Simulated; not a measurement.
**C₂H₇AlFN: single points with varied inputs**

Aim: run C₂H₇AlFN under a spread of inputs, and see what each costs and gives.

The runs use an electronic-structure code, Gaussian basis; the settings change from run to run.

## 1. The geometry

The geometry comes from an earlier relaxation with PBE0-D4 in a triple-zeta def2 set; it is a stationary point, not always the lowest conformer.

SMILES `C[CH2][Al]([NH2])[F]`, 12 atoms, charge 0, spin multiplicity 1.

Atoms are counted from 1 here; the program's logs count them from 0.

Bond lengths: C1–C2 1.529 Å, C1–H6 1.094 Å, C1–H7 1.094 Å, C1–H8 1.094 Å, C2–Al3 1.947 Å, C2–H9 1.097 Å, C2–H10 1.097 Å, Al3–N4 1.762 Å, Al3–F5 1.656 Å, N4–H11 1.007 Å, N4–H12 1.007 Å. Angles: C2–C1–H6 112.0°, C2–C1–H7 111.7°, C2–C1–H8 111.7°, H6–C1–H7 107.1°, H6–C1–H8 107.1°, H7–C1–H8 107.0°, C1–C2–Al3 115.0°, C1–C2–H9 110.3°, C1–C2–H10 110.3°, Al3–C2–H9 108.0°, Al3–C2–H10 108.1°, H9–C2–H10 104.6°, C2–Al3–N4 123.1°, C2–Al3–F5 120.4°, N4–Al3–F5 116.5°, Al3–N4–H11 125.1°, Al3–N4–H12 124.5°, H11–N4–H12 110.4°.

## 2. revPBE0/def2-mTZVP

Set apart from the defaults: atoms shaken by 0.08 Å, D4 dispersion.

in.yaml reads:

```yaml
crystal:
  periodic: [false, false, false]
  atoms:
    - {symbol: C, position_ang: [-0.404207, 0.691179, 1.266020]}
    - {symbol: C, position_ang: [0.577125, 1.031121, 0.410066]}
    - {symbol: Al, position_ang: [0.721534, -0.294070, -1.095182]}
    - {symbol: N, position_ang: [-0.635455, -1.758264, -1.308536]}
    - {symbol: F, position_ang: [1.959016, -0.218520, -2.206602]}
    - {symbol: H, position_ang: [-0.768379, 1.470398, 2.054353]}
    - {symbol: H, position_ang: [-0.462628, -0.282261, 1.802275]}
    - {symbol: H, position_ang: [-1.570465, 0.800407, 0.875974]}
    - {symbol: H, position_ang: [1.607534, 1.089836, 0.888926]}
    - {symbol: H, position_ang: [0.346036, 2.020588, -0.129302]}
    - {symbol: H, position_ang: [-0.307596, -2.547090, -1.931174]}
    - {symbol: H, position_ang: [-1.029323, -1.941881, -0.602403]}
basis:
  gaussian: {orbitals: def2-mTZVP}
hamiltonian: {xc: {name: revPBE0}, dispersion: d4}
output: {forces: true}
```

Command:

```sh
> dft run in.yaml --threads 4 --pin off --events-out ev --progress --plain --max-ram 10444MiB
```

The log of the run (excerpt; [...] marks lines left out):

```text
Functional definition: revPBE0
  name "revPBE0"
  cite "Zhang & Yang, Phys. Rev. Lett. 80, 890 (1998) doi:10.1103/PhysRevLett.80.890"
  cite "Adamo & Barone, J. Chem. Phys. 110, 6158 (1999) doi:10.1063/1.478522"
  cite "Perdew, Burke & Ernzerhof, Phys. Rev. Lett. 77, 3865 (1996) doi:10.1103/PhysRevLett.77.3865"
[...]
1098 factors; integrals over basis functions are off by at most 1.0e-3 eV
[...]
mean field -12990.19062336 eV, -477.3807003409 hartree, gradient 2.5e-5 eV, S^2 0.000000; 0 other end points of the search recorded, 0 dependent functions left out
[...]
reference -12990.19066913 eV, -477.3807020232 hartree; 24, 24 occupied and 95, 95 virtual orbitals, 1098 factors
Total energy: -12990.65371818 eV, -477.3977187618 hartree
Atom 0 at    -0.404207     0.691179     1.266020 Å, force   -10.179936    -0.028323     5.704586 eV/Å
Atom 1 at     0.577125     1.031121     0.410066 Å, force     5.391155     1.896536    -5.240802 eV/Å
Atom 2 at     0.721534    -0.294070    -1.095182 Å, force    -1.812449    -1.897200    -0.077548 eV/Å
Atom 3 at    -0.635455    -1.758264    -1.308536 Å, force    10.437754     5.121330   -13.775482 eV/Å
Atom 4 at     1.959016    -0.218520    -2.206602 Å, force    -0.155852    -0.017072     0.034332 eV/Å
Atom 5 at    -0.768379     1.470398     2.054353 Å, force     1.800818    -0.853664    -0.312480 eV/Å
Atom 6 at    -0.462628    -0.282261     1.802275 Å, force     0.606176     0.462740    -0.430280 eV/Å
Atom 7 at    -1.570465     0.800407     0.875974 Å, force     2.638694    -0.967436    -0.371952 eV/Å
Atom 8 at     1.607534     1.089836     0.888926 Å, force    -1.041008     0.264263    -0.565391 eV/Å
Atom 9 at     0.346036     2.020588    -0.129302 Å, force     0.663023    -1.084948     0.879409 eV/Å
Atom 10 at    -0.307596    -2.547090    -1.931174 Å, force    -0.923704     1.193116     1.468175 eV/Å
Atom 11 at    -1.029323    -1.941881    -0.602403 Å, force    -7.424672    -4.089342    12.687434 eV/Å
Dipole moment:    -0.105110    -0.006576     0.351314 e Å
```

Wall time 1.3 s (4 threads of Arm Neoverse V2, shared host).

Largest force 18.026 eV/Å, dipole 1.76 D.

## 3. PBE-QIDH/6-31G

Options: a point charge of 1.00 e beside it.

in.yaml reads:

```yaml
crystal:
  periodic: [false, false, false]
  atoms:
    - {symbol: C, position_ang: [-0.605000, 0.715757, 1.318204]}
    - {symbol: C, position_ang: [0.529189, 0.985185, 0.328302]}
    - {symbol: Al, position_ang: [0.722460, -0.342383, -1.082101]}
    - {symbol: N, position_ang: [-0.319475, -1.755809, -1.223376]}
    - {symbol: F, position_ang: [1.907054, -0.181243, -2.227693]}
    - {symbol: H, position_ang: [-0.668970, 1.490004, 2.088371]}
    - {symbol: H, position_ang: [-0.473886, -0.239568, 1.833921]}
    - {symbol: H, position_ang: [-1.577432, 0.678401, 0.819426]}
    - {symbol: H, position_ang: [1.486828, 1.060486, 0.857631]}
    - {symbol: H, position_ang: [0.397430, 1.966253, -0.144001]}
    - {symbol: H, position_ang: [-0.245762, -2.459627, -1.939532]}
    - {symbol: H, position_ang: [-1.075335, -1.972555, -0.595052]}
basis:
  gaussian: {orbitals: 6-31G, point_charges: [{charge: 1.00, position_ang: [5.119, -0.495, -0.547]}]}
hamiltonian: {xc: {name: PBE-QIDH}}
output: {forces: true}
```

Launched as before.

The log of the run (excerpt; [...] marks lines left out):

```text
Functional definition: PBE-QIDH
  name "PBE-QIDH"
  cite "Brémond, Sancho-García, Pérez-Jiménez & Adamo, J. Chem. Phys. 141, 031101 (2014) doi:10.1063/1.4890314"
  cite "Perdew, Burke & Ernzerhof, Phys. Rev. Lett. 77, 3865 (1996) doi:10.1103/PhysRevLett.77.3865"
[...]
826 factors; integrals over basis functions are off by at most 2.3e-4 eV
[...]
mean field -12970.62755311 eV, -476.6617707696 hartree, gradient 1.2e-6 eV, S^2 0.000000; 0 other end points of the search recorded, 0 dependent functions left out
9 core orbitals not correlated: weight in the atoms' cores, before any rotation towards them, 1.000 or more for the frozen orbitals, at most 0.000 for the correlated occupied ones
reference -12970.62756678 eV, -476.6617712720 hartree; 15, 15 occupied and 39, 39 virtual orbitals, 826 factors
second order -14.03036782 eV of doubles, -0.00000000 eV of singles
[...]
Atom 2 at     0.722460    -0.342383    -1.082101 Å, force    -1.969774     0.030043     0.980198 eV/Å
Atom 3 at    -0.319475    -1.755809    -1.223376 Å, force     0.005318    -0.491651    -0.039484 eV/Å
Atom 4 at     1.907054    -0.181243    -2.227693 Å, force     1.871110     0.086975    -0.963491 eV/Å
Atom 5 at    -0.668970     1.490004     2.088371 Å, force     0.050665    -0.014655    -0.093925 eV/Å
Atom 6 at    -0.473886    -0.239568     1.833921 Å, force     0.003716     0.020591    -0.004588 eV/Å
Atom 7 at    -1.577432     0.678401     0.819426 Å, force     0.062986     0.028528    -0.006664 eV/Å
Atom 8 at     1.486828     1.060486     0.857631 Å, force     0.014993     0.102485     0.190278 eV/Å
Atom 9 at     0.397430     1.966253    -0.144001 Å, force    -0.026466     0.007749     0.006804 eV/Å
Atom 10 at    -0.245762    -2.459627    -1.939532 Å, force    -0.048061     0.001878    -0.094280 eV/Å
Atom 11 at    -1.075335    -1.972555    -0.595052 Å, force    -0.039740     0.061857     0.061200 eV/Å
Dipole moment:    -0.665009    -0.120960     0.379109 e Å
```

Run time: 1.8 s. Hardware: 4 threads of Arm Neoverse V2, shared host.

Largest force 2.200 eV/Å, dipole 3.72 D.

## 4. B2PLYP/x2c-TZVPPall

Options: multiplicity 3, coordinates scaled by 1.12, finite nuclei, relativity set to none.

in.yaml reads:

```yaml
crystal:
  periodic: [false, false, false]
  atoms:
    - {symbol: C, position_ang: [-0.677600, 0.801648, 1.476388]}
    - {symbol: C, position_ang: [0.592692, 1.103407, 0.367698]}
    - {symbol: Al, position_ang: [0.809155, -0.383469, -1.211953]}
    - {symbol: N, position_ang: [-0.357811, -1.966506, -1.370181]}
    - {symbol: F, position_ang: [2.135901, -0.202992, -2.495016]}
    - {symbol: H, position_ang: [-0.749247, 1.668805, 2.338976]}
    - {symbol: H, position_ang: [-0.530752, -0.268316, 2.053991]}
    - {symbol: H, position_ang: [-1.766724, 0.759809, 0.917757]}
    - {symbol: H, position_ang: [1.665247, 1.187745, 0.960546]}
    - {symbol: H, position_ang: [0.445121, 2.202203, -0.161281]}
    - {symbol: H, position_ang: [-0.275253, -2.754783, -2.172276]}
    - {symbol: H, position_ang: [-1.204376, -2.209261, -0.666459]}
basis:
  gaussian: {orbitals: x2c-TZVPPall, nuclear_model: gaussian}
magnetization: {spin_polarized: true, initial_magnetization: 2}
hamiltonian: {xc: {name: B2PLYP}, pseudopotentials: {relativity: none}}
```

Launched as before.

The log of the run (excerpt; [...] marks lines left out):

```text
Functional definition: B2PLYP
  name "B2PLYP"
  cite "Grimme, J. Chem. Phys. 124, 034108 (2006) doi:10.1063/1.2148954"
  cite "Becke, Phys. Rev. A 38, 3098 (1988) doi:10.1103/PhysRevA.38.3098"
  cite "Lee, Yang & Parr, Phys. Rev. B 37, 785 (1988) doi:10.1103/PhysRevB.37.785"
[...]
1566 factors; integrals over basis functions are off by at most 8.7e-4 eV
[...]
mean field -12973.51666903 eV, -476.7679438213 hartree, gradient 3.1e-6 eV, S^2 2.008733; 8 other end points of the search recorded, 0 dependent functions left out
9 core orbitals not correlated: weight in the atoms' cores, before any rotation towards them, 1.000 or more for the frozen orbitals, at most 0.000 for the correlated occupied ones
reference -12973.51687569 eV, -476.7679514160 hartree; 16, 14 occupied and 239, 241 virtual orbitals, 1566 factors
second order -29.32479284 eV of doubles, -0.00000000 eV of singles
WARN: the results are in doubt because the basis set is contracted for relativity, which is off
Total energy: -12981.43456975 eV, -477.0589213061 hartree
In doubt: the basis set is contracted for relativity, which is off
```

Wall time 29 s (4 threads of Arm Neoverse V2, shared host); peak memory 1.1 GiB.

⟨S²⟩ 2.009. The log holds a warning on this run.

## 5. CAM-B3LYP/def2-TZVPD

Set apart from the defaults: charge +1, multiplicity 2, D4 dispersion, the search for lower states set to full.

in.yaml reads:

```yaml
crystal:
  periodic: [false, false, false]
  atoms:
    - {symbol: C, position_ang: [-0.605000, 0.715757, 1.318204]}
    - {symbol: C, position_ang: [0.529189, 0.985185, 0.328302]}
    - {symbol: Al, position_ang: [0.722460, -0.342383, -1.082101]}
    - {symbol: N, position_ang: [-0.319475, -1.755809, -1.223376]}
    - {symbol: F, position_ang: [1.907054, -0.181243, -2.227693]}
    - {symbol: H, position_ang: [-0.668970, 1.490004, 2.088371]}
    - {symbol: H, position_ang: [-0.473886, -0.239568, 1.833921]}
    - {symbol: H, position_ang: [-1.577432, 0.678401, 0.819426]}
    - {symbol: H, position_ang: [1.486828, 1.060486, 0.857631]}
    - {symbol: H, position_ang: [0.397430, 1.966253, -0.144001]}
    - {symbol: H, position_ang: [-0.245762, -2.459627, -1.939532]}
    - {symbol: H, position_ang: [-1.075335, -1.972555, -0.595052]}
basis:
  gaussian: {orbitals: def2-TZVPD}
total_charge: 1
magnetization: {spin_polarized: true, initial_magnetization: 1}
hamiltonian: {xc: {name: CAM-B3LYP}, dispersion: d4}
scf: {lower_state_search: full}
```

Same command.

The log of the run (excerpt; [...] marks lines left out):

```text
Functional definition: CAM-B3LYP
  name "CAM-B3LYP"
  cite "Yanai, Tew & Handy, Chem. Phys. Lett. 393, 51 (2004) doi:10.1016/j.cplett.2004.06.011"
  cite "Iikura, Tsuneda, Yanai & Hirao, J. Chem. Phys. 115, 3540 (2001) doi:10.1063/1.1383587"
  cite "Becke, Phys. Rev. A 38, 3098 (1988) doi:10.1103/PhysRevA.38.3098"
  cite "Lee, Yang & Parr, Phys. Rev. B 37, 785 (1988) doi:10.1103/PhysRevB.37.785"
  cite "Vosko, Wilk & Nusair, Can. J. Phys. 58, 1200 (1980) doi:10.1139/p80-159"
[...]
  # Exact exchange under (alpha + beta erf(omega r))/r, Becke's under what is left of 1/r.
[...]
1354 factors; their error is unknown
582 factors; integrals over basis functions are off by at most 2.6e-5 eV
[...]
mean field -12986.10647658 eV, -477.2306107153 hartree, gradient 1.4e-5 eV, S^2 0.763489; 8 other end points of the search recorded, 0 dependent functions left out
reference -12986.10662071 eV, -477.2306160120 hartree; 24, 23 occupied and 233, 234 virtual orbitals, 1354 factors
Total energy: -12986.26280134 eV, -477.2363555441 hartree
```

It took 46 s on 4 threads of Arm Neoverse V2, shared host; peak memory 1.7 GiB.

⟨S²⟩ 0.763.

## 6. B2PLYP/ANO-RCC-VTZP

This run has charge -1, multiplicity 2, density fitting with def2-universal-jkfit.

Edit in.yaml of step 5 so:

```diff
@@ -16,6 +16,6 @@
 basis:
-  gaussian: {orbitals: def2-TZVPD}
-total_charge: 1
+  gaussian: {orbitals: ANO-RCC-VTZP, fitting: {mean_field: def2-universal-jkfit}}
+total_charge: -1
 magnetization: {spin_polarized: true, initial_magnetization: 1}
-hamiltonian: {xc: {name: CAM-B3LYP}, dispersion: d4}
-scf: {lower_state_search: full}
+hamiltonian: {xc: {name: B2PLYP}}
+output: {forces: true}
```

The command is unchanged.

The log of the run (excerpt; [...] marks lines left out):

```text
Functional definition: B2PLYP
  name "B2PLYP"
  cite "Grimme, J. Chem. Phys. 124, 034108 (2006) doi:10.1063/1.2148954"
  cite "Becke, Phys. Rev. A 38, 3098 (1988) doi:10.1103/PhysRevA.38.3098"
  cite "Lee, Yang & Parr, Phys. Rev. B 37, 785 (1988) doi:10.1103/PhysRevB.37.785"
[...]
558 factors; integrals over basis functions are off by at most 9.9e-1 eV
[...]
mean field -12998.30131641 eV, -477.6787628131 hartree, gradient 5.4e-6 eV, S^2 0.750588; 5 other end points of the search recorded, 0 dependent functions left out
9 core orbitals not correlated: weight in the atoms' cores, before any rotation towards them, 1.000 or more for the frozen orbitals, at most 0.000 for the correlated occupied ones
reference -12998.30147001 eV, -477.6787684577 hartree; 16, 15 occupied and 227, 228 virtual orbitals, 558 factors
second order -30.30853630 eV of doubles, -0.00000000 eV of singles
[...]
Atom 2 at     0.722460    -0.342383    -1.082101 Å, force    -0.498971    -0.136962     0.419163 eV/Å
Atom 3 at    -0.319475    -1.755809    -1.223376 Å, force     0.021091    -0.056751    -0.073906 eV/Å
Atom 4 at     1.907054    -0.181243    -2.227693 Å, force     0.627605     0.183433    -0.518062 eV/Å
Atom 5 at    -0.668970     1.490004     2.088371 Å, force    -0.005441    -0.034025    -0.024831 eV/Å
Atom 6 at    -0.473886    -0.239568     1.833921 Å, force    -0.019788     0.041873    -0.060084 eV/Å
Atom 7 at    -1.577432     0.678401     0.819426 Å, force     0.067095    -0.030246     0.019354 eV/Å
Atom 8 at     1.486828     1.060486     0.857631 Å, force    -0.005164    -0.027129     0.016474 eV/Å
Atom 9 at     0.397430     1.966253    -0.144001 Å, force    -0.030538    -0.006094    -0.007143 eV/Å
Atom 10 at    -0.245762    -2.459627    -1.939532 Å, force    -0.024615    -0.176734    -0.132824 eV/Å
Atom 11 at    -1.075335    -1.972555    -0.595052 Å, force    -0.192636    -0.082233     0.135582 eV/Å
Dipole moment:     0.337199     0.470186     0.057211 e Å
```

It took 29 s on 4 threads of Arm Neoverse V2, shared host; peak memory 1.2 GiB.

Largest force 0.834 eV/Å, ⟨S²⟩ 0.751.

## 7. RPBE/def2-TZVPD

Set apart from the defaults: D3(BJ) with three-body dispersion, high accuracy.

Edit in.yaml of step 6 so:

```diff
@@ -16,6 +16,5 @@
 basis:
-  gaussian: {orbitals: ANO-RCC-VTZP, fitting: {mean_field: def2-universal-jkfit}}
-total_charge: -1
-magnetization: {spin_polarized: true, initial_magnetization: 1}
-hamiltonian: {xc: {name: B2PLYP}}
+  gaussian: {orbitals: def2-TZVPD}
+hamiltonian: {xc: {name: RPBE}, dispersion: d3bjatm}
+accuracy: high
 output: {forces: true}
```

Same command.

The log of the run (excerpt; [...] marks lines left out):

```text
Functional definition: RPBE
  name "RPBE"
  cite "Hammer, Hansen & Nørskov, Phys. Rev. B 59, 7413 (1999) doi:10.1103/PhysRevB.59.7413"
  cite "Perdew, Burke & Ernzerhof, Phys. Rev. Lett. 77, 3865 (1996) doi:10.1103/PhysRevLett.77.3865"
[...]
4250 factors; integrals over basis functions are off by at most 5.3e-9 eV
[...]
mean field -12997.50911484 eV, -477.6496499424 hartree, gradient 2.1e-8 eV, S^2 0.000000; 0 other end points of the search recorded, 0 dependent functions left out
[...]
reference -12997.50912055 eV, -477.6496501521 hartree; 24, 24 occupied and 233, 233 virtual orbitals, 4250 factors
Total energy: -12998.66728440 eV, -477.6922118884 hartree
Atom 0 at    -0.605000     0.715757     1.318204 Å, force    -0.048025    -0.041225     0.015410 eV/Å
Atom 1 at     0.529189     0.985185     0.328302 Å, force     0.058856    -0.021478    -0.084278 eV/Å
Atom 2 at     0.722460    -0.342383    -1.082101 Å, force    -0.271102     0.215555     0.490309 eV/Å
Atom 3 at    -0.319475    -1.755809    -1.223376 Å, force    -0.016622    -0.009002     0.009944 eV/Å
Atom 4 at     1.907054    -0.181243    -2.227693 Å, force     0.555191     0.071257    -0.540835 eV/Å
Atom 5 at    -0.668970     1.490004     2.088371 Å, force    -0.012469     0.188359     0.184036 eV/Å
Atom 6 at    -0.473886    -0.239568     1.833921 Å, force     0.039175    -0.220972     0.100016 eV/Å
Atom 7 at    -1.577432     0.678401     0.819426 Å, force    -0.208862    -0.014531    -0.128389 eV/Å
Atom 8 at     1.486828     1.060486     0.857631 Å, force     0.202976    -0.000392     0.102147 eV/Å
Atom 9 at     0.397430     1.966253    -0.144001 Å, force    -0.031154     0.194230    -0.113460 eV/Å
Atom 10 at    -0.245762    -2.459627    -1.939532 Å, force     0.018564    -0.273044    -0.266913 eV/Å
Atom 11 at    -1.075335    -1.972555    -0.595052 Å, force    -0.286526    -0.088757     0.232014 eV/Å
Dipole moment:    -0.326988    -0.093707     0.271795 e Å
```

Wall time 14 s (4 threads of Arm Neoverse V2, shared host); peak memory 1.8 GiB.

Largest force 0.778 eV/Å, dipole 2.09 D.

## 8. PBEsol/def2-TZVPD

This run has density fitting with cc-pVTZ-jkfit, a grid of angular degree 23, relativity set to scalar.

Edit in.yaml of step 7 so:

```diff
@@ -16,5 +16,4 @@
 basis:
-  gaussian: {orbitals: def2-TZVPD}
-hamiltonian: {xc: {name: RPBE}, dispersion: d3bjatm}
-accuracy: high
+  gaussian: {orbitals: def2-TZVPD, fitting: {mean_field: cc-pVTZ-jkfit}, final_grid: {core_spheres: 8, valence_spheres: 7, degree: 23}}
+hamiltonian: {xc: {name: PBEsol}, pseudopotentials: {relativity: scalar}}
 output: {forces: true}
```

Launched as before.

The log of the run (excerpt; [...] marks lines left out):

```text
Functional definition: PBEsol
  name "PBEsol"
  cite "Perdew et al., Phys. Rev. Lett. 100, 136406 (2008) doi:10.1103/PhysRevLett.100.136406"
  cite "Perdew, Burke & Ernzerhof, Phys. Rev. Lett. 77, 3865 (1996) doi:10.1103/PhysRevLett.77.3865"
  parent pbesol
[...]
647 factors; integrals over basis functions are off by at most 8.4e-1 eV
[...]
mean field -12965.00569177 eV, -476.4551711761 hartree, gradient 1.2e-5 eV, S^2 0.000000; 0 other end points of the search recorded, 0 dependent functions left out
[...]
reference -12965.00574634 eV, -476.4551731813 hartree; 24, 24 occupied and 233, 233 virtual orbitals, 647 factors
Total energy: -12965.00574634 eV, -476.4551731813 hartree
Relativity: scalar
Atom 0 at    -0.605000     0.715757     1.318204 Å, force     0.198930     0.009319    -0.207192 eV/Å
Atom 1 at     0.529189     0.985185     0.328302 Å, force    -0.181735    -0.224356    -0.006161 eV/Å
Atom 2 at     0.722460    -0.342383    -1.082101 Å, force    -0.094023     0.117782     0.209036 eV/Å
Atom 3 at    -0.319475    -1.755809    -1.223376 Å, force     0.228927     0.301358     0.022642 eV/Å
Atom 4 at     1.907054    -0.181243    -2.227693 Å, force     0.211930     0.012275    -0.219820 eV/Å
Atom 5 at    -0.668970     1.490004     2.088371 Å, force    -0.020080     0.232822     0.232521 eV/Å
Atom 6 at    -0.473886    -0.239568     1.833921 Å, force     0.035855    -0.274203     0.156742 eV/Å
Atom 7 at    -1.577432     0.678401     0.819426 Å, force    -0.285725    -0.006648    -0.139106 eV/Å
Atom 8 at     1.486828     1.060486     0.857631 Å, force     0.278618     0.017105     0.140182 eV/Å
Atom 9 at     0.397430     1.966253    -0.144001 Å, force    -0.031361     0.274684    -0.145048 eV/Å
Atom 10 at    -0.245762    -2.459627    -1.939532 Å, force     0.039458    -0.351050    -0.360179 eV/Å
Atom 11 at    -1.075335    -1.972555    -0.595052 Å, force    -0.380794    -0.109088     0.316385 eV/Å
Dipole moment:    -0.337063    -0.093958     0.282552 e Å
```

Run time: 1.4 s. Hardware: 4 threads of Arm Neoverse V2, shared host; peak memory 0.35 GiB.

Largest force 0.507 eV/Å, dipole 2.16 D.

[end of part 1 of 2]
